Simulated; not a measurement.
**GeNH2 (quartet): B2PLYP, PBE-QIDH over a scan of the distance Ge1–N2, cc-pVDZ**

How well do these functionals follow the top wave-function level for GeNH2 (quartet) over a scan of the distance Ge1–N2?

Program: an electronic-structure code, Gaussian basis. Level of theory: cc-pVDZ, all electrons in the functionals, frozen cores in the correlation of double hybrids and RPA. These are calculated values, not measurements.

To be run: B2PLYP, PBE-QIDH, at 1.883 Å; 2.061 Å; 2.315 Å; 2.535 Å; 2.761 Å; 3.274 Å; 3.623 Å; 4.380 Å; 4.998 Å; 6.276 Å; 7.760 Å.

31 further runs of the same task are left out: 6 for a known fault of the program, 18 that didn't finish, 7 set aside as unsound or not needed.

## Step 1: The system

The geometry derives from a PBE0/def2-TZVP stationary point (not a proven minimum). One bond is set to the value named and the two fragments are kept rigid. No spin-orbit coupling is included. The filled d shell of Ge may be among the frozen orbitals whatever the setting's name suggests; the logs give the count.

4 atoms, charge 0, spin multiplicity 4.

Atoms are counted from 1 here; the program's logs count them from 0.

Bond lengths: Ge1–N2 2.315 Å, N2–H3 1.021 Å, N2–H4 1.021 Å. Angles: Ge1–N2–H3 125.6°, Ge1–N2–H4 125.6°, H3–N2–H4 108.9°.

No dispersion term is added.

The geometry shown and the zero of energy belong to the point 2.315 Å. The yardstick, UCCSDT(Q), and other wave-function levels (R restricted, U unrestricted, valence and pair active spaces) come from earlier runs.

## Step 2: B2PLYP, 1.883 Å

File in.yaml:

```yaml
crystal:
  periodic: [false, false, false]
  atoms:
    - {symbol: Ge, position_ang: [0.000000, 0.000000, 0.353788]}
    - {symbol: N, position_ang: [0.000000, 0.000000, -1.529212]}
    - {symbol: H, position_ang: [0.000000, 0.830871, -2.123128]}
    - {symbol: H, position_ang: [0.000000, -0.830871, -2.123128]}
basis:
  gaussian: {orbitals: cc-pVDZ}
magnetization: {spin_polarized: true, initial_magnetization: 3}
hamiltonian: {xc: {name: B2PLYP}}
correlation: {electrons: outside_noble_gas}
```

On the command line:

```sh
> dft run in.yaml --threads 1 --pin off --events-out ev --progress --plain --max-ram 2393MiB
```

Log:

```text
Functional definition: B2PLYP
  name "B2PLYP"
  cite "Grimme, J. Chem. Phys. 124, 034108 (2006) doi:10.1063/1.2148954"
  cite "Becke, Phys. Rev. A 38, 3098 (1988) doi:10.1103/PhysRevA.38.3098"
  cite "Lee, Yang & Parr, Phys. Rev. B 37, 785 (1988) doi:10.1103/PhysRevB.37.785"
  parameter a = 0.53
  parameter c = 0.27
  exchange = (1 - a)*b88_x + a*exact_x
  correlation = (1 - c)*lyp_c + c*(mp2_os + mp2_ss)
551 factors; integrals over basis functions are off by at most 1.4e-3 eV
mean field evaluation 1: about -58017.7492 eV, gradient 2.5e1 eV
mean field evaluation 2: about -58017.7489 eV, gradient 2.5e1 eV
mean field evaluation 4: about -58020.3630 eV, gradient 2.5e0 eV
mean field evaluation 8: about -58020.4165 eV, gradient 1.2e-1 eV
mean field evaluation 16: about -58020.4168 eV, gradient 2.3e-5 eV
mean field evaluation 32: about -58020.7797 eV, gradient 2.6e-6 eV
mean field -58020.77965565 eV, -2132.2243244482 hartree, gradient 2.8e-6 eV, S^2 3.766601; 4 other end points of the search recorded, 0 dependent functions left out
15 core orbitals not correlated: weight in the atoms' cores, before any rotation towards them, 0.991 or more for the frozen orbitals, at most 0.007 for the correlated occupied ones
reference -58020.77976303 eV, -2132.2243283945 hartree; 7, 4 occupied and 29, 32 virtual orbitals, 551 factors
second order -6.36922158 eV of doubles, -0.00000000 eV of singles
Total energy: -58022.49945286 eV, -2132.2875258299 hartree
```

It took 5.5 s on 1 thread of Arm Neoverse V1, shared host.

From the report: ⟨S²⟩ of the determinant 3.767 (pure quartet: 3.75).

## Step 3: B2PLYP, 2.061 Å

File in.yaml:

```yaml
crystal:
  periodic: [false, false, false]
  atoms:
    - {symbol: Ge, position_ang: [0.000000, 0.000000, 0.385955]}
    - {symbol: N, position_ang: [0.000000, 0.000000, -1.675045]}
    - {symbol: H, position_ang: [0.000000, 0.830871, -2.268961]}
    - {symbol: H, position_ang: [0.000000, -0.830871, -2.268961]}
basis:
  gaussian: {orbitals: cc-pVDZ}
magnetization: {spin_polarized: true, initial_magnetization: 3}
hamiltonian: {xc: {name: B2PLYP}}
correlation: {electrons: outside_noble_gas}
```

Same command.

Log, shortened:

```text
Functional definition: B2PLYP
  name "B2PLYP"
  cite "Grimme, J. Chem. Phys. 124, 034108 (2006) doi:10.1063/1.2148954"
  cite "Becke, Phys. Rev. A 38, 3098 (1988) doi:10.1103/PhysRevA.38.3098"
  cite "Lee, Yang & Parr, Phys. Rev. B 37, 785 (1988) doi:10.1103/PhysRevB.37.785"
[...]
553 factors; integrals over basis functions are off by at most 1.1e-3 eV
[...]
mean field -58021.38279678 eV, -2132.2464894760 hartree, gradient 1.9e-6 eV, S^2 3.765540; 2 other end points of the search recorded, 0 dependent functions left out
15 core orbitals not correlated: weight in the atoms' cores, before any rotation towards them, 0.997 or more for the frozen orbitals, at most 0.002 for the correlated occupied ones
reference -58021.38290539 eV, -2132.2464934674 hartree; 7, 4 occupied and 29, 32 virtual orbitals, 553 factors
second order -6.37355710 eV of doubles, -0.00000000 eV of singles
Total energy: -58023.10376581 eV, -2132.3097339213 hartree
```

It took 2.5 s on 1 thread of Arm Neoverse V1, shared host.

From the report: ⟨S²⟩ of the determinant 3.766 (pure quartet: 3.75).

## Step 4: B2PLYP, 2.315 Å

File in.yaml:

```yaml
crystal:
  periodic: [false, false, false]
  atoms:
    - {symbol: Ge, position_ang: [0.000000, 0.000000, 0.431903]}
    - {symbol: N, position_ang: [0.000000, 0.000000, -1.883353]}
    - {symbol: H, position_ang: [0.000000, 0.830871, -2.477269]}
    - {symbol: H, position_ang: [0.000000, -0.830871, -2.477269]}
basis:
  gaussian: {orbitals: cc-pVDZ}
magnetization: {spin_polarized: true, initial_magnetization: 3}
hamiltonian: {xc: {name: B2PLYP}}
correlation: {electrons: outside_noble_gas}
```

Launched as before.

Log, shortened:

```text
Functional definition: B2PLYP
  name "B2PLYP"
  cite "Grimme, J. Chem. Phys. 124, 034108 (2006) doi:10.1063/1.2148954"
  cite "Becke, Phys. Rev. A 38, 3098 (1988) doi:10.1103/PhysRevA.38.3098"
  cite "Lee, Yang & Parr, Phys. Rev. B 37, 785 (1988) doi:10.1103/PhysRevB.37.785"
[...]
553 factors; integrals over basis functions are off by at most 1.2e-3 eV
[...]
mean field -58021.64501053 eV, -2132.2561256534 hartree, gradient 2.3e-6 eV, S^2 3.763250; 0 other end points of the search recorded, 0 dependent functions left out
15 core orbitals not correlated: weight in the atoms' cores, before any rotation towards them, 0.999 or more for the frozen orbitals, at most 0.000 for the correlated occupied ones
reference -58021.64512349 eV, -2132.2561298046 hartree; 7, 4 occupied and 29, 32 virtual orbitals, 553 factors
second order -6.34745099 eV of doubles, -0.00000000 eV of singles
Total energy: -58023.35893526 eV, -2132.3191112254 hartree
```

Run time: 2 s. Hardware: 1 thread of Arm Neoverse V1, shared host.

From the report: ⟨S²⟩ of the determinant 3.763 (pure quartet: 3.75).

## Step 5: B2PLYP, 2.535 Å

File in.yaml:

```yaml
crystal:
  periodic: [false, false, false]
  atoms:
    - {symbol: Ge, position_ang: [0.000000, 0.000000, 0.471614]}
    - {symbol: N, position_ang: [0.000000, 0.000000, -2.063386]}
    - {symbol: H, position_ang: [0.000000, 0.830871, -2.657302]}
    - {symbol: H, position_ang: [0.000000, -0.830871, -2.657302]}
basis:
  gaussian: {orbitals: cc-pVDZ}
magnetization: {spin_polarized: true, initial_magnetization: 3}
hamiltonian: {xc: {name: B2PLYP}}
correlation: {electrons: outside_noble_gas}
```

Same command.

Log, shortened:

```text
Functional definition: B2PLYP
  name "B2PLYP"
  cite "Grimme, J. Chem. Phys. 124, 034108 (2006) doi:10.1063/1.2148954"
  cite "Becke, Phys. Rev. A 38, 3098 (1988) doi:10.1103/PhysRevA.38.3098"
  cite "Lee, Yang & Parr, Phys. Rev. B 37, 785 (1988) doi:10.1103/PhysRevB.37.785"
[...]
553 factors; integrals over basis functions are off by at most 1.2e-3 eV
[...]
mean field -58021.63688728 eV, -2132.2558271295 hartree, gradient 2.5e-6 eV, S^2 3.761447; 4 other end points of the search recorded, 0 dependent functions left out
15 core orbitals not correlated: weight in the atoms' cores, before any rotation towards them, 1.000 or more for the frozen orbitals, at most 0.000 for the correlated occupied ones
reference -58021.63700352 eV, -2132.2558314012 hartree; 7, 4 occupied and 29, 32 virtual orbitals, 553 factors
second order -6.30229437 eV of doubles, -0.00000000 eV of singles
Total energy: -58023.33862300 eV, -2132.3183647637 hartree
```

Run time: 2.7 s. Hardware: 1 thread of Arm Neoverse V1, shared host.

From the report: ⟨S²⟩ of the determinant 3.761 (pure quartet: 3.75).

From 2.315 Å: +0.5 kcal/mol.

## Step 6: B2PLYP, 2.761 Å

File in.yaml:

```yaml
crystal:
  periodic: [false, false, false]
  atoms:
    - {symbol: Ge, position_ang: [0.000000, 0.000000, 0.512455]}
    - {symbol: N, position_ang: [0.000000, 0.000000, -2.248545]}
    - {symbol: H, position_ang: [0.000000, 0.830871, -2.842461]}
    - {symbol: H, position_ang: [0.000000, -0.830871, -2.842461]}
basis:
  gaussian: {orbitals: cc-pVDZ}
magnetization: {spin_polarized: true, initial_magnetization: 3}
hamiltonian: {xc: {name: B2PLYP}}
correlation: {electrons: outside_noble_gas}
```

Same command.

Log, shortened:

```text
Functional definition: B2PLYP
  name "B2PLYP"
  cite "Grimme, J. Chem. Phys. 124, 034108 (2006) doi:10.1063/1.2148954"
  cite "Becke, Phys. Rev. A 38, 3098 (1988) doi:10.1103/PhysRevA.38.3098"
  cite "Lee, Yang & Parr, Phys. Rev. B 37, 785 (1988) doi:10.1103/PhysRevB.37.785"
[...]
553 factors; integrals over basis functions are off by at most 1.2e-3 eV
[...]
mean field -58021.55517322 eV, -2132.2528241930 hartree, gradient 2.7e-6 eV, S^2 3.760179; 4 other end points of the search recorded, 0 dependent functions left out
15 core orbitals not correlated: weight in the atoms' cores, before any rotation towards them, 1.000 or more for the frozen orbitals, at most 0.000 for the correlated occupied ones
reference -58021.55529222 eV, -2132.2528285662 hartree; 7, 4 occupied and 29, 32 virtual orbitals, 553 factors
second order -6.25084604 eV of doubles, -0.00000000 eV of singles
Total energy: -58023.24302065 eV, -2132.3148514420 hartree
```

Run time: 2.8 s. Hardware: 1 thread of Arm Neoverse V1, shared host.

From the report: ⟨S²⟩ of the determinant 3.760 (pure quartet: 3.75).

From 2.315 Å: +2.7 kcal/mol.

## Step 7: B2PLYP, 3.274 Å

File in.yaml:

```yaml
crystal:
  periodic: [false, false, false]
  atoms:
    - {symbol: Ge, position_ang: [0.000000, 0.000000, 2.752458]}
    - {symbol: N, position_ang: [0.000000, 0.000000, -0.521542]}
    - {symbol: H, position_ang: [0.000000, 0.830871, -1.115458]}
    - {symbol: H, position_ang: [0.000000, -0.830871, -1.115458]}
basis:
  gaussian: {orbitals: cc-pVDZ}
magnetization: {spin_polarized: true, initial_magnetization: 3}
hamiltonian: {xc: {name: B2PLYP}}
correlation: {electrons: outside_noble_gas}
```

The command is unchanged.

Log, shortened:

```text
Functional definition: B2PLYP
  name "B2PLYP"
  cite "Grimme, J. Chem. Phys. 124, 034108 (2006) doi:10.1063/1.2148954"
  cite "Becke, Phys. Rev. A 38, 3098 (1988) doi:10.1103/PhysRevA.38.3098"
  cite "Lee, Yang & Parr, Phys. Rev. B 37, 785 (1988) doi:10.1103/PhysRevB.37.785"
[...]
553 factors; integrals over basis functions are off by at most 1.3e-3 eV
[...]
mean field -58021.35036699 eV, -2132.2452977031 hartree, gradient 2.8e-6 eV, S^2 3.758913; 4 other end points of the search recorded, 0 dependent functions left out
15 core orbitals not correlated: weight in the atoms' cores, before any rotation towards them, 1.000 or more for the frozen orbitals, at most 0.000 for the correlated occupied ones
reference -58021.35049120 eV, -2132.2453022677 hartree; 7, 4 occupied and 29, 32 virtual orbitals, 553 factors
second order -6.15982675 eV of doubles, -0.00000000 eV of singles
Total energy: -58023.01364442 eV, -2132.3064220213 hartree
```

Run time: 3.1 s. Hardware: 1 thread of Arm Neoverse V1, shared host.

From the report: ⟨S²⟩ of the determinant 3.759 (pure quartet: 3.75).

From 2.315 Å: +8.0 kcal/mol.

## Step 8: B2PLYP, 3.623 Å

File in.yaml:

```yaml
crystal:
  periodic: [false, false, false]
  atoms:
    - {symbol: Ge, position_ang: [0.000000, 0.000000, 3.014208]}
    - {symbol: N, position_ang: [0.000000, 0.000000, -0.608792]}
    - {symbol: H, position_ang: [0.000000, 0.830871, -1.202708]}
    - {symbol: H, position_ang: [0.000000, -0.830871, -1.202708]}
basis:
  gaussian: {orbitals: cc-pVDZ}
magnetization: {spin_polarized: true, initial_magnetization: 3}
hamiltonian: {xc: {name: B2PLYP}}
correlation: {electrons: outside_noble_gas}
```

The command is unchanged.

Log, shortened:

```text
Functional definition: B2PLYP
  name "B2PLYP"
  cite "Grimme, J. Chem. Phys. 124, 034108 (2006) doi:10.1063/1.2148954"
  cite "Becke, Phys. Rev. A 38, 3098 (1988) doi:10.1103/PhysRevA.38.3098"
  cite "Lee, Yang & Parr, Phys. Rev. B 37, 785 (1988) doi:10.1103/PhysRevB.37.785"
[...]
554 factors; integrals over basis functions are off by at most 1.3e-3 eV
[...]
mean field -58021.24939135 eV, -2132.2415869169 hartree, gradient 5.1e-7 eV, S^2 3.758561; 4 other end points of the search recorded, 0 dependent functions left out
15 core orbitals not correlated: weight in the atoms' cores, before any rotation towards them, 1.000 or more for the frozen orbitals, at most 0.000 for the correlated occupied ones
reference -58021.24951974 eV, -2132.2415916351 hartree; 7, 4 occupied and 29, 32 virtual orbitals, 554 factors
second order -6.12325697 eV of doubles, -0.00000000 eV of singles
Total energy: -58022.90279912 eV, -2132.3023485317 hartree
```

Run time: 4.2 s. Hardware: 1 thread of Arm Neoverse V1, shared host.

From the report: ⟨S²⟩ of the determinant 3.759 (pure quartet: 3.75).

From 2.315 Å: +10.5 kcal/mol.

## Step 9: B2PLYP, 4.380 Å

File in.yaml:

```yaml
crystal:
  periodic: [false, false, false]
  atoms:
    - {symbol: Ge, position_ang: [0.000000, 0.000000, 3.581958]}
    - {symbol: N, position_ang: [0.000000, 0.000000, -0.798042]}
    - {symbol: H, position_ang: [0.000000, 0.830871, -1.391958]}
    - {symbol: H, position_ang: [0.000000, -0.830871, -1.391958]}
basis:
  gaussian: {orbitals: cc-pVDZ}
magnetization: {spin_polarized: true, initial_magnetization: 3}
hamiltonian: {xc: {name: B2PLYP}}
correlation: {electrons: outside_noble_gas}
```

The command is unchanged.

Log, shortened:

```text
Functional definition: B2PLYP
  name "B2PLYP"
  cite "Grimme, J. Chem. Phys. 124, 034108 (2006) doi:10.1063/1.2148954"
  cite "Becke, Phys. Rev. A 38, 3098 (1988) doi:10.1103/PhysRevA.38.3098"
  cite "Lee, Yang & Parr, Phys. Rev. B 37, 785 (1988) doi:10.1103/PhysRevB.37.785"
[...]
553 factors; integrals over basis functions are off by at most 1.3e-3 eV
[...]
mean field -58021.12536536 eV, -2132.2370290455 hartree, gradient 5.5e-8 eV, S^2 3.758199; 4 other end points of the search recorded, 0 dependent functions left out
15 core orbitals not correlated: weight in the atoms' cores, before any rotation towards them, 1.000 or more for the frozen orbitals, at most 0.000 for the correlated occupied ones
reference -58021.12551135 eV, -2132.2370344108 hartree; 7, 4 occupied and 29, 32 virtual orbitals, 553 factors
second order -6.08614568 eV of doubles, -0.00000000 eV of singles
Total energy: -58022.76877069 eV, -2132.2974230775 hartree
```

Wall time 4.7 s (1 thread of Arm Neoverse V1, shared host).

From the report: ⟨S²⟩ of the determinant 3.758 (pure quartet: 3.75).

From 2.315 Å: +13.6 kcal/mol.

## Step 10: B2PLYP, 4.998 Å

File in.yaml:

```yaml
crystal:
  periodic: [false, false, false]
  atoms:
    - {symbol: Ge, position_ang: [0.000000, 0.000000, 4.045458]}
    - {symbol: N, position_ang: [0.000000, 0.000000, -0.952542]}
    - {symbol: H, position_ang: [0.000000, 0.830871, -1.546458]}
    - {symbol: H, position_ang: [0.000000, -0.830871, -1.546458]}
basis:
  gaussian: {orbitals: cc-pVDZ}
magnetization: {spin_polarized: true, initial_magnetization: 3}
hamiltonian: {xc: {name: B2PLYP}}
correlation: {electrons: outside_noble_gas}
```

Same command.

Log, shortened:

```text
Functional definition: B2PLYP
  name "B2PLYP"
  cite "Grimme, J. Chem. Phys. 124, 034108 (2006) doi:10.1063/1.2148954"
  cite "Becke, Phys. Rev. A 38, 3098 (1988) doi:10.1103/PhysRevA.38.3098"
  cite "Lee, Yang & Parr, Phys. Rev. B 37, 785 (1988) doi:10.1103/PhysRevB.37.785"
[...]
553 factors; integrals over basis functions are off by at most 1.3e-3 eV
[...]
mean field -58021.08407988 eV, -2132.2355118324 hartree, gradient 6.9e-8 eV, S^2 3.758120; 6 other end points of the search recorded, 0 dependent functions left out
15 core orbitals not correlated: weight in the atoms' cores, before any rotation towards them, 1.000 or more for the frozen orbitals, at most 0.000 for the correlated occupied ones
reference -58021.08422864 eV, -2132.2355172990 hartree; 7, 4 occupied and 29, 32 virtual orbitals, 553 factors
second order -6.07724099 eV of doubles, -0.00000000 eV of singles
Total energy: -58022.72508370 eV, -2132.2958176105 hartree
```

Run time: 14 s. Hardware: 1 thread of Arm Neoverse V1, shared host.

From the report: ⟨S²⟩ of the determinant 3.758 (pure quartet: 3.75).

From 2.315 Å: +14.6 kcal/mol.

## Step 11: B2PLYP, 6.276 Å

File in.yaml:

```yaml
crystal:
  periodic: [false, false, false]
  atoms:
    - {symbol: Ge, position_ang: [0.000000, 0.000000, 5.003958]}
    - {symbol: N, position_ang: [0.000000, 0.000000, -1.272042]}
    - {symbol: H, position_ang: [0.000000, 0.830871, -1.865958]}
    - {symbol: H, position_ang: [0.000000, -0.830871, -1.865958]}
basis:
  gaussian: {orbitals: cc-pVDZ}
magnetization: {spin_polarized: true, initial_magnetization: 3}
hamiltonian: {xc: {name: B2PLYP}}
correlation: {electrons: outside_noble_gas}
```

Same command.

Log, shortened:

```text
Functional definition: B2PLYP
  name "B2PLYP"
  cite "Grimme, J. Chem. Phys. 124, 034108 (2006) doi:10.1063/1.2148954"
  cite "Becke, Phys. Rev. A 38, 3098 (1988) doi:10.1103/PhysRevA.38.3098"
  cite "Lee, Yang & Parr, Phys. Rev. B 37, 785 (1988) doi:10.1103/PhysRevB.37.785"
[...]
553 factors; integrals over basis functions are off by at most 1.3e-3 eV
[...]
mean field -58021.05958974 eV, -2132.2346118361 hartree, gradient 9.2e-9 eV, S^2 3.758110; 5 other end points of the search recorded, 0 dependent functions left out
15 core orbitals not correlated: weight in the atoms' cores, before any rotation towards them, 1.000 or more for the frozen orbitals, at most 0.000 for the correlated occupied ones
reference -58021.05975608 eV, -2132.2346179492 hartree; 7, 4 occupied and 29, 32 virtual orbitals, 553 factors
second order -6.07495107 eV of doubles, -0.00000000 eV of singles
Total energy: -58022.69999287 eV, -2132.2948955394 hartree
```

Wall time 11 s (1 thread of Arm Neoverse V1, shared host).

From the report: ⟨S²⟩ of the determinant 3.758 (pure quartet: 3.75).

From 2.315 Å: +15.2 kcal/mol.

## Step 12: B2PLYP, 7.760 Å

File in.yaml:

```yaml
crystal:
  periodic: [false, false, false]
  atoms:
    - {symbol: Ge, position_ang: [0.000000, 0.000000, 6.116958]}
    - {symbol: N, position_ang: [0.000000, 0.000000, -1.643042]}
    - {symbol: H, position_ang: [0.000000, 0.830871, -2.236958]}
    - {symbol: H, position_ang: [0.000000, -0.830871, -2.236958]}
basis:
  gaussian: {orbitals: cc-pVDZ}
magnetization: {spin_polarized: true, initial_magnetization: 3}
hamiltonian: {xc: {name: B2PLYP}}
correlation: {electrons: outside_noble_gas}
```

Same command.

Log, shortened:

```text
Functional definition: B2PLYP
  name "B2PLYP"
  cite "Grimme, J. Chem. Phys. 124, 034108 (2006) doi:10.1063/1.2148954"
  cite "Becke, Phys. Rev. A 38, 3098 (1988) doi:10.1103/PhysRevA.38.3098"
  cite "Lee, Yang & Parr, Phys. Rev. B 37, 785 (1988) doi:10.1103/PhysRevB.37.785"
[...]
553 factors; integrals over basis functions are off by at most 1.3e-3 eV
[...]
mean field -58021.05242934 eV, -2132.2343486964 hartree, gradient 3.7e-10 eV, S^2 3.758114; 5 other end points of the search recorded, 0 dependent functions left out
15 core orbitals not correlated: weight in the atoms' cores, before any rotation towards them, 1.000 or more for the frozen orbitals, at most 0.000 for the correlated occupied ones
reference -58021.05260370 eV, -2132.2343551039 hartree; 7, 4 occupied and 29, 32 virtual orbitals, 553 factors
second order -6.07511262 eV of doubles, -0.00000000 eV of singles
Total energy: -58022.69288410 eV, -2132.2946342970 hartree
```

It took 12 s on 1 thread of Arm Neoverse V1, shared host.

From the report: ⟨S²⟩ of the determinant 3.758 (pure quartet: 3.75).

From 2.315 Å: +15.4 kcal/mol.

## Step 13: PBE-QIDH, 1.883 Å

File in.yaml:

```yaml
crystal:
  periodic: [false, false, false]
  atoms:
    - {symbol: Ge, position_ang: [0.000000, 0.000000, 0.353788]}
    - {symbol: N, position_ang: [0.000000, 0.000000, -1.529212]}
    - {symbol: H, position_ang: [0.000000, 0.830871, -2.123128]}
    - {symbol: H, position_ang: [0.000000, -0.830871, -2.123128]}
basis:
  gaussian: {orbitals: cc-pVDZ}
magnetization: {spin_polarized: true, initial_magnetization: 3}
hamiltonian: {xc: {name: PBE-QIDH}}
correlation: {electrons: outside_noble_gas}
```

Launched as before.

Log, shortened:

```text
Functional definition: PBE-QIDH
  name "PBE-QIDH"
  cite "Brémond, Sancho-García, Pérez-Jiménez & Adamo, J. Chem. Phys. 141, 031101 (2014) doi:10.1063/1.4890314"
  cite "Perdew, Burke & Ernzerhof, Phys. Rev. Lett. 77, 3865 (1996) doi:10.1103/PhysRevLett.77.3865"
[...]
551 factors; integrals over basis functions are off by at most 1.4e-3 eV
[...]
mean field -58013.48589687 eV, -2131.9562837567 hartree, gradient 1.5e-6 eV, S^2 3.775711; 4 other end points of the search recorded, 0 dependent functions left out
15 core orbitals not correlated: weight in the atoms' cores, before any rotation towards them, 0.992 or more for the frozen orbitals, at most 0.007 for the correlated occupied ones
reference -58013.48590479 eV, -2131.9562840478 hartree; 7, 4 occupied and 29, 32 virtual orbitals, 551 factors
second order -5.87877080 eV of doubles, -0.00000000 eV of singles
Total energy: -58015.44549505 eV, -2132.0282976619 hartree
```

It took 5.5 s on 1 thread of Arm Neoverse V1, shared host.

From the report: ⟨S²⟩ of the determinant 3.776 (pure quartet: 3.75).

(Part 1 of 2 ends here.)
